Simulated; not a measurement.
# C2H8BGaOSi: single points with varied inputs

How do the results and run time of C2H8BGaOSi respond when the settings are drawn wide?

Method: the settings change from run to run; program: unnamed code, Gaussian basis.

### 1 The molecule

An earlier PBE0-D4 in a triple-zeta def2 set relaxation fixed the geometry.

SMILES `B/C=C\O[SiH2][GaH2]`, 14 atoms, charge 0, spin multiplicity 1.

Atoms are counted from 1 here; the program's logs count them from 0.

Bond lengths: B1–C2 1.520 Å, B1–H7 1.198 Å, B1–H8 1.196 Å, C2–C3 1.348 Å, C2–H9 1.087 Å, C3–O4 1.331 Å, C3–H10 1.094 Å, O4–Si5 1.675 Å, Si5–Ga6 2.424 Å, Si5–H11 1.491 Å, Si5–H12 1.485 Å, Ga6–H13 1.571 Å, Ga6–H14 1.571 Å. Angles: C2–B1–H7 120.1°, C2–B1–H8 120.9°, H7–B1–H8 119.0°, B1–C2–C3 124.7°, B1–C2–H9 121.6°, C3–C2–H9 113.7°, C2–C3–O4 124.2°, C2–C3–H10 121.1°, O4–C3–H10 114.7°, C3–O4–Si5 127.2°, O4–Si5–Ga6 114.3°, O4–Si5–H11 108.1°, O4–Si5–H12 104.4°, Ga6–Si5–H11 110.3°, Ga6–Si5–H12 111.6°, H11–Si5–H12 107.8°, Si5–Ga6–H13 118.1°, Si5–Ga6–H14 123.0° and more.

### 2 SVWN5/def2-mTZVPP

Set apart from the defaults: atoms shaken by 0.15 Å.

Input file in.yaml:

```yaml
crystal:
  periodic: [false, false, false]
  atoms:
    - {symbol: B, position_ang: [-2.987095, 0.998721, -0.581514]}
    - {symbol: C, position_ang: [-1.579409, 1.168329, 0.097093]}
    - {symbol: C, position_ang: [-0.689567, 0.413756, 0.368142]}
    - {symbol: O, position_ang: [-0.426072, -0.121668, -0.796328]}
    - {symbol: Si, position_ang: [1.006437, -1.326400, -0.570817]}
    - {symbol: Ga, position_ang: [2.963693, -0.383259, 0.224968]}
    - {symbol: H, position_ang: [-3.997949, 1.508060, -0.366823]}
    - {symbol: H, position_ang: [-2.962389, 0.027135, -1.563692]}
    - {symbol: H, position_ang: [-1.947855, 1.896684, 1.197547]}
    - {symbol: H, position_ang: [0.343604, 0.672711, 1.344399]}
    - {symbol: H, position_ang: [0.731960, -2.556511, 0.462019]}
    - {symbol: H, position_ang: [1.236596, -1.784281, -2.007627]}
    - {symbol: H, position_ang: [4.489189, -1.149117, 0.239461]}
    - {symbol: H, position_ang: [3.037128, 1.089053, 1.158034]}
basis:
  gaussian: {orbitals: def2-mTZVPP}
hamiltonian: {xc: {name: SVWN5}}
```

Command:

```
$ dft run in.yaml --threads 2 --pin off --events-out ev --progress --plain --max-ram 22528MiB --backend cpu
```

What it wrote:

```text
Functional definition: SVWN5
  name "SVWN5"
  cite "Dirac, Proc. Camb. Phil. Soc. 26, 376 (1930) doi:10.1017/S0305004100016108"
  cite "Slater, Phys. Rev. 81, 385 (1951) doi:10.1103/PhysRev.81.385"
  cite "Vosko, Wilk & Nusair, Can. J. Phys. 58, 1200 (1980) doi:10.1139/p80-159"
  exchange = slater_x
  correlation = vwn5_c
1776 factors; their error is unknown
mean field evaluation 1: about -65004.3844 eV, gradient 9.2e1 eV
mean field evaluation 2: about -64753.1036 eV, gradient 2.9e2 eV
mean field evaluation 4: about -64967.7757 eV, gradient 8.9e1 eV
mean field evaluation 8: about -65022.2514 eV, gradient 1.9e-1 eV
mean field -65022.25152963 eV, -2389.5236700490 hartree, gradient 2.6e-5 eV, S^2 0.000000; 0 other end points of the search recorded, 0 dependent functions left out
reference -65022.25158935 eV, -2389.5236722436 hartree; 39, 39 occupied and 145, 145 virtual orbitals, 1776 factors
Total energy: -65022.25158935 eV, -2389.5236722436 hartree
```

It took 1.7 s on 2 threads of AMD EPYC 7R13, shared host; peak memory 0.72 GiB.

### 3 RPBE/aug-pcseg-2

This run has a point charge of -1.00 e beside it.

Input file in.yaml:

```yaml
crystal:
  periodic: [false, false, false]
  atoms:
    - {symbol: B, position_ang: [-2.918347, 0.856696, -0.506298]}
    - {symbol: C, position_ang: [-1.763649, 1.117993, 0.446487]}
    - {symbol: C, position_ang: [-0.568342, 0.497992, 0.392301]}
    - {symbol: O, position_ang: [-0.239158, -0.412269, -0.520685]}
    - {symbol: Si, position_ang: [1.128774, -1.379218, -0.538870]}
    - {symbol: Ga, position_ang: [3.092495, -0.346518, 0.436358]}
    - {symbol: H, position_ang: [-3.945985, 1.460124, -0.384449]}
    - {symbol: H, position_ang: [-2.820215, 0.050040, -1.383891]}
    - {symbol: H, position_ang: [-1.842928, 1.844071, 1.251035]}
    - {symbol: H, position_ang: [0.221842, 0.729799, 1.112518]}
    - {symbol: H, position_ang: [0.806044, -2.650342, 0.170718]}
    - {symbol: H, position_ang: [1.334852, -1.700689, -1.973868]}
    - {symbol: H, position_ang: [4.459164, -1.113913, 0.336552]}
    - {symbol: H, position_ang: [3.055454, 1.046234, 1.162072]}
basis:
  gaussian: {orbitals: aug-pcseg-2, point_charges: [{charge: -1.00, position_ang: [7.882, -0.252, 0.113]}]}
hamiltonian: {xc: {name: RPBE}}
```

Command:

```
$ dft run in.yaml --threads 2 --pin off --events-out ev --progress --plain --max-ram 22528MiB --backend cuda --devices 0, --max-vram 18GiB
```

What it wrote:

```text
Functional definition: RPBE
  name "RPBE"
  cite "Hammer, Hansen & Nørskov, Phys. Rev. B 59, 7413 (1999) doi:10.1103/PhysRevB.59.7413"
  cite "Perdew, Burke & Ernzerhof, Phys. Rev. Lett. 77, 3865 (1996) doi:10.1103/PhysRevLett.77.3865"
  parameter kappa = 0.804
  parameter beta = 0.06672455060314922
  exchange = rpbe_x(kappa = kappa, mu = beta*pi^2/3)
  correlation = pbe_c(beta = beta)
2065 factors; their error is unknown
mean field evaluation 1: about -65169.6732 eV, gradient 7.7e1 eV
mean field evaluation 2: about -65026.0768 eV, gradient 2.0e2 eV
mean field evaluation 4: about -65180.8168 eV, gradient 2.9e1 eV
mean field evaluation 8: about -65183.5699 eV, gradient 2.9e0 eV
mean field evaluation 16: about -65183.5268 eV, gradient 5.7e-3 eV
mean field -65183.52677112 eV, -2395.4504258573 hartree, gradient 4.5e-5 eV, S^2 0.000000; 0 other end points of the search recorded, 0 dependent functions left out
reference -65183.52685963 eV, -2395.4504291101 hartree; 39, 39 occupied and 438, 438 virtual orbitals, 2065 factors
Total energy: -65183.52685963 eV, -2395.4504291101 hartree
```

It took 3 s on 1 × H100 (card shared with other runs) with 2 threads of AMD EPYC 7R13, shared host; peak host memory 1 GiB.

### 4 r2SCANh/6-31G*

Options: atoms shaken by 0.15 Å.

Input file in.yaml:

```yaml
crystal:
  periodic: [false, false, false]
  atoms:
    - {symbol: B, position_ang: [-2.860006, 0.821259, -0.593360]}
    - {symbol: C, position_ang: [-1.578911, 1.027819, 0.713468]}
    - {symbol: C, position_ang: [-0.649530, 0.469334, 0.664536]}
    - {symbol: O, position_ang: [-0.012117, -0.570370, -0.573290]}
    - {symbol: Si, position_ang: [1.034382, -1.222264, -0.519764]}
    - {symbol: Ga, position_ang: [3.102304, -0.447930, 0.487307]}
    - {symbol: H, position_ang: [-4.175382, 1.314868, -0.168200]}
    - {symbol: H, position_ang: [-2.628928, 0.240262, -1.394439]}
    - {symbol: H, position_ang: [-1.884053, 1.909720, 1.060905]}
    - {symbol: H, position_ang: [-0.219507, 0.598395, 1.219218]}
    - {symbol: H, position_ang: [0.907638, -2.746171, 0.198356]}
    - {symbol: H, position_ang: [1.446617, -1.505797, -2.057417]}
    - {symbol: H, position_ang: [4.400658, -1.130624, 0.373737]}
    - {symbol: H, position_ang: [3.291333, 0.963324, 1.493148]}
basis:
  gaussian: {orbitals: "6-31G*"}
hamiltonian: {xc: {name: r2SCANh}}
output: {forces: true}
```

Command:

```
$ dft run in.yaml --threads 2 --pin off --events-out ev --progress --plain --max-ram 22528MiB --backend cpu
```

What it wrote, cut to the lines that bear on the results:

```text
Functional definition: r2SCANh
  name "r2SCANh"
  cite "Bursch, Neugebauer, Ehlert & Grimme, J. Chem. Phys. 156, 134105 (2022) doi:10.1063/5.0086040"
  cite "Furness, Kaplan, Ning, Perdew & Sun, J. Phys. Chem. Lett. 11, 8208 (2020) doi:10.1021/acs.jpclett.0c02405"
  cite "Furness, Kaplan, Ning, Perdew & Sun, J. Phys. Chem. Lett. 11, 9248 (2020) doi:10.1021/acs.jpclett.0c03077"
  parent r2scan
[...]
1289 factors; integrals over basis functions are off by at most 9.2e-4 eV
[...]
mean field -65149.96992399 eV, -2394.2172344709 hartree, gradient 2.1e-5 eV, S^2 0.000000; 0 other end points of the search recorded, 0 dependent functions left out
[...]
reference -65149.96994029 eV, -2394.2172350700 hartree; 39, 39 occupied and 91, 91 virtual orbitals, 1289 factors
Total energy: -65149.96994029 eV, -2394.2172350700 hartree
[...]
Atom 4 at     1.034382    -1.222264    -0.519764 Å, force    38.445882   -25.898294     0.580556 eV/Å
Atom 5 at     3.102304    -0.447930     0.487307 Å, force    -1.364206     2.010846     1.015092 eV/Å
Atom 6 at    -4.175382     1.314868    -0.168200 Å, force     3.295392    -1.058972    -1.277109 eV/Å
Atom 7 at    -2.628928     0.240262    -1.394439 Å, force     1.436730    -3.695170    -5.696136 eV/Å
Atom 8 at    -1.884053     1.909720     1.060905 Å, force    -0.881302     3.000388     3.007206 eV/Å
Atom 9 at    -0.219507     0.598395     1.219218 Å, force    29.995232     5.766425    33.086905 eV/Å
Atom 10 at     0.907638    -2.746171     0.198356 Å, force     0.185304     1.611966    -0.786070 eV/Å
Atom 11 at     1.446617    -1.505797    -2.057417 Å, force    -0.122300    -0.004003     1.358934 eV/Å
Atom 12 at     4.400658    -1.130624     0.373737 Å, force     1.517371    -0.916075    -0.213837 eV/Å
Atom 13 at     3.291333     0.963324     1.493148 Å, force    -0.261273    -1.073570    -0.785156 eV/Å
Dipole moment:    -0.947629     0.642315     0.139721 e Å
```

It took 6 s on 2 threads of AMD EPYC 7R13, shared host; peak memory 0.72 GiB.

Largest force 47.317 eV/Å, dipole 5.54 D.

### 5 revPBE/x2c-TZVPPall

This run has charge -1, multiplicity 2, atoms shaken by 0.08 Å, D3(BJ) dispersion, high accuracy.

Input file in.yaml:

```yaml
crystal:
  periodic: [false, false, false]
  atoms:
    - {symbol: B, position_ang: [-2.870548, 0.980709, -0.450053]}
    - {symbol: C, position_ang: [-1.775025, 1.012402, 0.381935]}
    - {symbol: C, position_ang: [-0.579312, 0.450929, 0.368113]}
    - {symbol: O, position_ang: [-0.288142, -0.316240, -0.581825]}
    - {symbol: Si, position_ang: [1.132996, -1.310606, -0.572139]}
    - {symbol: Ga, position_ang: [3.120944, -0.324997, 0.330199]}
    - {symbol: H, position_ang: [-3.885107, 1.316391, -0.251667]}
    - {symbol: H, position_ang: [-2.757718, 0.124250, -1.355176]}
    - {symbol: H, position_ang: [-1.798060, 1.990587, 1.307844]}
    - {symbol: H, position_ang: [0.352642, 0.806056, 1.107900]}
    - {symbol: H, position_ang: [0.844530, -2.700681, 0.024086]}
    - {symbol: H, position_ang: [1.321723, -1.608922, -1.832820]}
    - {symbol: H, position_ang: [4.407420, -1.219742, 0.275081]}
    - {symbol: H, position_ang: [3.166415, 1.079885, 1.005115]}
basis:
  gaussian: {orbitals: x2c-TZVPPall}
total_charge: -1
magnetization: {spin_polarized: true, initial_magnetization: 1}
hamiltonian: {xc: {name: revPBE}, dispersion: d3bj}
accuracy: high
```

Command:

```
$ dft run in.yaml --threads 2 --pin off --events-out ev --progress --plain --max-ram 22528MiB --backend cuda --devices 0, --max-vram 18GiB
```

What it wrote, cut to the lines that bear on the results:

```text
Functional definition: revPBE
  name "revPBE"
  cite "Zhang & Yang, Phys. Rev. Lett. 80, 890 (1998) doi:10.1103/PhysRevLett.80.890"
  cite "Perdew, Burke & Ernzerhof, Phys. Rev. Lett. 77, 3865 (1996) doi:10.1103/PhysRevLett.77.3865"
[...]
5745 factors; integrals over basis functions are off by at most 1.4e-7 eV
[...]
mean field -65713.75126596 eV, -2414.9358166436 hartree, gradient 7.9e-8 eV, S^2 0.753419; 4 other end points of the search recorded, 0 dependent functions left out
reference -65713.75127235 eV, -2414.9358168786 hartree; 40, 39 occupied and 286, 287 virtual orbitals, 5745 factors
Total energy: -65714.50399072 eV, -2414.9634787685 hartree
Relativity: scalar
```

Run time: 15 s. Hardware: 1 × H100 (card shared with other runs) with 2 threads of AMD EPYC 7R13, shared host; peak host memory 1.4 GiB.

⟨S²⟩ 0.753.

### 6 r2SCAN0/def2-TZVPP

This run has multiplicity 3, atoms shaken by 0.08 Å, high accuracy.

Input file in.yaml:

```yaml
crystal:
  periodic: [false, false, false]
  atoms:
    - {symbol: B, position_ang: [-3.128162, 0.858239, -0.651290]}
    - {symbol: C, position_ang: [-1.801655, 1.270453, 0.375058]}
    - {symbol: C, position_ang: [-0.431993, 0.339658, 0.340534]}
    - {symbol: O, position_ang: [-0.310329, -0.366812, -0.478540]}
    - {symbol: Si, position_ang: [1.174617, -1.353248, -0.585878]}
    - {symbol: Ga, position_ang: [3.038782, -0.377313, 0.459779]}
    - {symbol: H, position_ang: [-3.965863, 1.634767, -0.433216]}
    - {symbol: H, position_ang: [-2.715181, 0.114923, -1.414129]}
    - {symbol: H, position_ang: [-1.925877, 1.725147, 1.125904]}
    - {symbol: H, position_ang: [0.064493, 0.810632, 1.199052]}
    - {symbol: H, position_ang: [0.819083, -2.723785, 0.130286]}
    - {symbol: H, position_ang: [1.152471, -1.848975, -2.099145]}
    - {symbol: H, position_ang: [4.395077, -0.933124, 0.396649]}
    - {symbol: H, position_ang: [3.139365, 1.037994, 1.239518]}
basis:
  gaussian: {orbitals: def2-TZVPP}
magnetization: {spin_polarized: true, initial_magnetization: 2}
hamiltonian: {xc: {name: r2SCAN0}}
accuracy: high
output: {forces: true}
```

The command is unchanged.

What it wrote, cut to the lines that bear on the results:

```text
Functional definition: r2SCAN0
  name "r2SCAN0"
  cite "Bursch, Neugebauer, Ehlert & Grimme, J. Chem. Phys. 156, 134105 (2022) doi:10.1063/5.0086040"
  cite "Furness, Kaplan, Ning, Perdew & Sun, J. Phys. Chem. Lett. 11, 8208 (2020) doi:10.1021/acs.jpclett.0c02405"
  cite "Furness, Kaplan, Ning, Perdew & Sun, J. Phys. Chem. Lett. 11, 9248 (2020) doi:10.1021/acs.jpclett.0c03077"
  parent r2scan
[...]
5724 factors; integrals over basis functions are off by at most 7.6e-8 eV
[...]
mean field -65171.52111570 eV, -2395.0092261582 hartree, gradient 3.9e-8 eV, S^2 2.011163; 3 other end points of the search recorded, 0 dependent functions left out
[...]
reference -65171.52112024 eV, -2395.0092263250 hartree; 40, 38 occupied and 286, 288 virtual orbitals, 5724 factors
Total energy: -65171.52112024 eV, -2395.0092263250 hartree
[...]
Atom 4 at     1.174617    -1.353248    -0.585878 Å, force    -0.022865    -2.490972    -1.063375 eV/Å
Atom 5 at     3.038782    -0.377313     0.459779 Å, force    -0.801956     1.788901     0.601706 eV/Å
Atom 6 at    -3.965863     1.634767    -0.433216 Å, force    -1.091388    -0.208623    -0.475588 eV/Å
Atom 7 at    -2.715181     0.114923    -1.414129 Å, force    -0.665380    -0.987247    -1.133258 eV/Å
Atom 8 at    -1.925877     1.725147     1.125904 Å, force    -1.342372     6.803682    10.601275 eV/Å
Atom 9 at     0.064493     0.810632     1.199052 Å, force     1.840677    -1.500883    -0.540525 eV/Å
Atom 10 at     0.819083    -2.723785     0.130286 Å, force    -0.026351     1.437836    -0.564051 eV/Å
Atom 11 at     1.152471    -1.848975    -2.099145 Å, force    -0.008699     0.869029     1.435620 eV/Å
Atom 12 at     4.395077    -0.933124     0.396649 Å, force     1.277479    -1.038798    -0.283368 eV/Å
Atom 13 at     3.139365     1.037994     1.239518 Å, force    -0.568609    -0.572402    -0.324558 eV/Å
Dipole moment:    -0.350796    -0.032434     0.073325 e Å
```

Run time: 24 s. Hardware: 1 × H100 (card shared with other runs) with 2 threads of AMD EPYC 7R13, shared host; peak host memory 1.6 GiB.

Largest force 23.946 eV/Å, dipole 1.73 D, ⟨S²⟩ 2.011.

(Part 1 of 2 ends here.)
